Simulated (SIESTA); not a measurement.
Ge2W under changes of volume

One of the cells (15.350 Å³/atom); the others are scaled copies at fixed shape and fractional positions:

```
CELL_PARAMETERS angstrom
-1.67099 1.67099 4.12313
1.67099 -1.67099 4.12313
1.67099 1.67099 -4.12313
ATOMIC_POSITIONS crystal
W 0.00000 0.00000 0.00000
Ge 0.66670 0.66670 0.00000
Ge 0.33330 0.33330 0.00000
```

```yaml
Program: SIESTA 5.4.2
Functional: PBEsol
Potentials_or_basis: PseudoDojo 0.4 standard (PBEsol files)
Basis: DZP (energy shift 0.003 Ry; two zetas on semicore shells)
Grid_cutoff: 800 Ry
Energy_shift: 0.003 Ry
k_mesh: 11 × 11 × 11
Occupations: fermi-dirac, width 0.05 eV
Spin: no spin polarisation
```

| volume (Å³/atom) | energy over the lowest point (meV/atom) | pressure (GPa) | largest force (eV/Å) |
| --- | --- | --- | --- |
| 14.146 | 34.58 | 14.9 | 0.452 |
| 14.447 | 13.22 | 9.2 | 0.490 |
| 14.748 | 0.92 | 4.3 | 0.521 |
| 15.350 | 0.00 | -3.3 | 0.594 |
| 15.651 | ? | ? | ? |
| 15.952 | 25.67 | -9.7 | 0.639 |

Task: What does the run at 15.651 Å³/atom give?

Result: Energy over the lowest point 9.85 meV/atom; pressure -6.9 GPa; largest force 0.616 eV/Å.

Worked out: A Birch-Murnaghan fit of order 3 (a polynomial in V^(-2/3)) to the other rows has its minimum at 15.06 Å³/atom with B0 = V·E''(V) = 195 GPa and B' = 4.2 at fixed shape and positions, which overstates the stiffness. It gives 9.85 meV/atom at 15.651 Å³/atom, against the run's 9.85, and -dE/dV = -6.9 GPa, against -6.9.

Energies are extrapolated to zero smearing.

Caveats: short orbitals over semicore shells can move pressures by several GPa; the cell's inner coordinates are idealised or old, which leaves forces on the atoms; the basis of atomic orbitals isn't converged, which shifts pressures, moduli and gaps.

Timing: 6 timed runs behind this (PBEsol single point; inputs of 3 atoms) took 2.8 to 3.3 min of wall time each (median 3 min), on one thread of Arm Neoverse V2. Launch command of the longest: `siesta < Ge2W.fdf > Ge2W.out 2>&1`. The hosts were shared, so the times are rough.
